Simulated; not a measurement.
# C24H14S5: single points with varied inputs, part 2 of 2

Gaussian basis; the settings change from run to run. Earlier steps stand in the parts before.

## (5) HF/6-31G*

This run has density fitting with def2-universal-jkfit.

in.yaml

```yaml
crystal:
  periodic: [false, false, false]
  atoms:
    - {symbol: S, position_ang: [-6.157122, 1.296676, 3.200827]}
    - {symbol: C, position_ang: [-4.908661, 0.805393, 2.062336]}
    - {symbol: S, position_ang: [-3.281925, 1.389197, 2.199850]}
    - {symbol: C, position_ang: [-2.694424, 0.415481, 0.883035]}
    - {symbol: C, position_ang: [-1.305432, 0.477510, 0.495469]}
    - {symbol: S, position_ang: [-0.062369, 0.469458, 1.710841]}
    - {symbol: C, position_ang: [1.238623, 0.596592, 0.564594]}
    - {symbol: C, position_ang: [2.603603, 0.663528, 1.027686]}
    - {symbol: S, position_ang: [3.024252, 1.681994, 2.373686]}
    - {symbol: C, position_ang: [4.703507, 1.253659, 2.327600]}
    - {symbol: S, position_ang: [5.856905, 1.984283, 3.436854]}
    - {symbol: C, position_ang: [4.956842, 0.348245, 1.277779]}
    - {symbol: C, position_ang: [6.208788, -0.235154, 0.917766]}
    - {symbol: C, position_ang: [6.252851, -1.161662, -0.107513]}
    - {symbol: C, position_ang: [5.062714, -1.553335, -0.798121]}
    - {symbol: C, position_ang: [3.835118, -0.996022, -0.483759]}
    - {symbol: C, position_ang: [3.755226, -0.009700, 0.546062]}
    - {symbol: C, position_ang: [0.724039, 0.641666, -0.754803]}
    - {symbol: C, position_ang: [1.451352, 0.839256, -1.968185]}
    - {symbol: C, position_ang: [0.764790, 0.941043, -3.165127]}
    - {symbol: C, position_ang: [-0.662194, 0.873376, -3.204114]}
    - {symbol: C, position_ang: [-1.400356, 0.704523, -2.046296]}
    - {symbol: C, position_ang: [-0.725512, 0.573388, -0.794327]}
    - {symbol: C, position_ang: [-3.748532, -0.366809, 0.345714]}
    - {symbol: C, position_ang: [-3.678378, -1.355165, -0.683038]}
    - {symbol: C, position_ang: [-4.825343, -2.037602, -1.051125]}
    - {symbol: C, position_ang: [-6.079208, -1.776739, -0.414066]}
    - {symbol: C, position_ang: [-6.179553, -0.850353, 0.607352]}
    - {symbol: C, position_ang: [-5.014066, -0.134070, 1.017517]}
    - {symbol: H, position_ang: [-6.603978, 2.408765, 2.534557]}
    - {symbol: H, position_ang: [5.914083, 0.966938, 4.353665]}
    - {symbol: H, position_ang: [7.111600, 0.065321, 1.470702]}
    - {symbol: H, position_ang: [7.213488, -1.617325, -0.392261]}
    - {symbol: H, position_ang: [5.127091, -2.317217, -1.587782]}
    - {symbol: H, position_ang: [2.922031, -1.313687, -1.007022]}
    - {symbol: H, position_ang: [2.546102, 0.929844, -1.938038]}
    - {symbol: H, position_ang: [1.322214, 1.099180, -4.100754]}
    - {symbol: H, position_ang: [-1.180267, 0.980100, -4.169178]}
    - {symbol: H, position_ang: [-2.498756, 0.690711, -2.076618]}
    - {symbol: H, position_ang: [-2.714237, -1.575562, -1.162689]}
    - {symbol: H, position_ang: [-4.773373, -2.803451, -1.839881]}
    - {symbol: H, position_ang: [-6.971231, -2.336478, -0.735244]}
    - {symbol: H, position_ang: [-7.130313, -0.655808, 1.126025]}
basis:
  gaussian: {orbitals: "6-31G*", fitting: {mean_field: def2-universal-jkfit}}
hamiltonian: {xc: {name: HF}}
scf: {omitted_lower_state_checks: [starts]}
output: {forces: true}
```

The run is started by

```sh
dft run in.yaml --threads 2 --pin off --events-out ev --progress --plain --max-ram 22528MiB --backend cuda --devices 0, --max-vram 18GiB
```

The log of the run:

```text
Functional definition: HF
  name "HF"
  cite "Fock, Z. Phys. 61, 126 (1930) doi:10.1007/BF01340294"
  parent pbe
  exchange = exact_x
  correlation = 0
these checks for a lower state are left out or cut short: starts
2692 factors; integrals over basis functions are off by at most 7.3e-2 eV
mean field evaluation 1: about -79021.6739 eV, gradient 5.9e1 eV
mean field evaluation 2: about -79031.8690 eV, gradient 2.9e1 eV
mean field evaluation 4: about -79034.4023 eV, gradient 1.9e0 eV
mean field evaluation 8: about -79034.4338 eV, gradient 1.2e-3 eV
mean field -79034.43383931 eV, -2904.4618721314 hartree, gradient 1.8e-5 eV, S^2 0.000000; 0 other end points of the search recorded, 0 dependent functions left out
the calculation of the forces begins
reference -79034.43383931 eV, -2904.4618721314 hartree; 119, 119 occupied and 364, 364 virtual orbitals, 2692 factors
Total energy: -79034.43383931 eV, -2904.4618721314 hartree
Atom 0 at    -6.157122     1.296676     3.200827 Å, force    -0.319312     0.930402    -0.650485 eV/Å
Atom 1 at    -4.908661     0.805393     2.062336 Å, force     0.583895    -0.913937    -1.146220 eV/Å
Atom 2 at    -3.281925     1.389197     2.199850 Å, force    -0.542375    -0.701200    -0.692465 eV/Å
Atom 3 at    -2.694424     0.415481     0.883035 Å, force    -1.830481    -0.442504     0.011199 eV/Å
Atom 4 at    -1.305432     0.477510     0.495469 Å, force     1.520061     0.059247    -1.070272 eV/Å
Atom 5 at    -0.062369     0.469458     1.710841 Å, force     0.032083    -0.049602    -1.087637 eV/Å
Atom 6 at     1.238623     0.596592     0.564594 Å, force    -1.469649    -0.089055    -1.117781 eV/Å
Atom 7 at     2.603603     0.663528     1.027686 Å, force     1.867706    -0.254304     0.127708 eV/Å
Atom 8 at     3.024252     1.681994     2.373686 Å, force     0.644613    -0.635250    -0.659608 eV/Å
Atom 9 at     4.703507     1.253659     2.327600 Å, force    -0.437603    -0.832814    -1.310738 eV/Å
Atom 10 at     5.856905     1.984283     3.436854 Å, force     0.015227    -0.920137     0.702013 eV/Å
Atom 11 at     4.956842     0.348245     1.277779 Å, force    -0.882859     0.997634     1.038067 eV/Å
Atom 12 at     6.208788    -0.235154     0.917766 Å, force     0.915463    -0.978386    -0.863823 eV/Å
Atom 13 at     6.252851    -1.161662    -0.107513 Å, force     0.765062     0.900366     1.190161 eV/Å
Atom 14 at     5.062714    -1.553335    -0.798121 Å, force    -1.663527     0.111479    -0.262490 eV/Å
Atom 15 at     3.835118    -0.996022    -0.483759 Å, force     0.871147    -1.093868    -0.915585 eV/Å
Atom 16 at     3.755226    -0.009700     0.546062 Å, force    -0.844049     0.912736     0.928079 eV/Å
Atom 17 at     0.724039     0.641666    -0.754803 Å, force    -0.015236    -0.000638     1.579886 eV/Å
Atom 18 at     1.451352     0.839256    -1.968185 Å, force     0.061789     0.242038    -1.643073 eV/Å
Atom 19 at     0.764790     0.941043    -3.165127 Å, force     1.434098    -0.009017     0.852475 eV/Å
Atom 20 at    -0.662194     0.873376    -3.204114 Å, force    -1.465296    -0.145328     0.768216 eV/Å
Atom 21 at    -1.400356     0.704523    -2.046296 Å, force    -0.005091     0.234606    -1.639746 eV/Å
Atom 22 at    -0.725512     0.573388    -0.794327 Å, force    -0.080128     0.002938     1.591006 eV/Å
Atom 23 at    -3.748532    -0.366809     0.345714 Å, force     0.720539     0.990475     0.960224 eV/Å
Atom 24 at    -3.678378    -1.355165    -0.683038 Å, force    -0.712005    -1.187973    -0.960060 eV/Å
Atom 25 at    -4.825343    -2.037602    -1.051125 Å, force     1.676732     0.286453    -0.188294 eV/Å
Atom 26 at    -6.079208    -1.776739    -0.414066 Å, force    -0.918975     0.816731     1.168419 eV/Å
Atom 27 at    -6.179553    -0.850353     0.607352 Å, force    -0.755790    -1.082203    -0.890033 eV/Å
Atom 28 at    -5.014066    -0.134070     1.017517 Å, force     0.706020     1.088833     1.065584 eV/Å
Atom 29 at    -6.603978     2.408765     2.534557 Å, force     0.312934    -0.870280     0.592296 eV/Å
Atom 30 at     5.914083     0.966938     4.353665 Å, force    -0.020670     0.857898    -0.660603 eV/Å
Atom 31 at     7.111600     0.065321     1.470702 Å, force    -0.760748    -0.332529    -0.580522 eV/Å
Atom 32 at     7.213488    -1.617325    -0.392261 Å, force    -0.829637     0.397008     0.251261 eV/Å
Atom 33 at     5.127091    -2.317217    -1.587782 Å, force    -0.062086     0.658155     0.684327 eV/Å
Atom 34 at     2.922031    -1.313687    -1.007022 Å, force     0.861391     0.236999     0.458927 eV/Å
Atom 35 at     2.546102     0.929844    -1.938038 Å, force    -1.003286    -0.060261    -0.086552 eV/Å
Atom 36 at     1.322214     1.099180    -4.100754 Å, force    -0.477323    -0.131501     0.811249 eV/Å
Atom 37 at    -1.180267     0.980100    -4.169178 Å, force     0.443371    -0.087250     0.835555 eV/Å
Atom 38 at    -2.498756     0.690711    -2.076618 Å, force     1.005422     0.035635    -0.029778 eV/Å
Atom 39 at    -2.714237    -1.575562    -1.162689 Å, force    -0.900049     0.144796     0.415615 eV/Å
Atom 40 at    -4.773373    -2.803451    -1.839881 Å, force    -0.035598     0.663614     0.683818 eV/Å
Atom 41 at    -6.971231    -2.336478    -0.735244 Å, force     0.775450     0.494572     0.286937 eV/Å
Atom 42 at    -7.130313    -0.655808     1.126025 Å, force     0.818767    -0.244575    -0.547257 eV/Å
Dipole moment:    -0.008721    -0.387092    -0.700008 e Å
Checks for a lower state left out: starts
```

Run time: 8.1 s. Hardware: 1 × H100 (card shared with other runs) with 2 threads of AMD EPYC 7R13, shared host.

Largest force 1.889 eV/Å, dipole 3.84 D.

## (6) The runs in one table

| level | charge | multiplicity | geometry | functions | energy (eV) | time |
| --- | --- | --- | --- | --- | --- | --- |
| r2SCAN50/6-31++G** | 0 | 1 | shaken | 653 | -79254.223 | 27 s |
| rPW86-PBE/pcseg-2 | 0 | 1 | shaken, point charge | 1086 | -79378.737 | 16 s |
| CAM-B3LYP/def2-SVP | 0 | 3 | relaxed | 496 | -79243.842 | 18 s |
| HF/6-31G* | 0 | 1 | relaxed | 483 | -79034.434 | 8.1 s |

## (7) Summary of results

This closing draws on all 2 parts.

| quantity | value |
| --- | --- |
| runs | 4 |
| quickest | HF/6-31G*, 8.1 s |
| slowest | r2SCAN50/6-31++G**, 27 s |

The runs differ in state or geometry as well as level, so their energies can't be set against each other. r2SCAN50/6-31++G** took 3 times as long as HF/6-31G*. The jobs differ in tasks and options as well as level. At the PBE-D4/def2-SVP geometry and in the same state, the sound runs without point charges leave forces up to 1.89 eV/Å (HF/6-31G*).
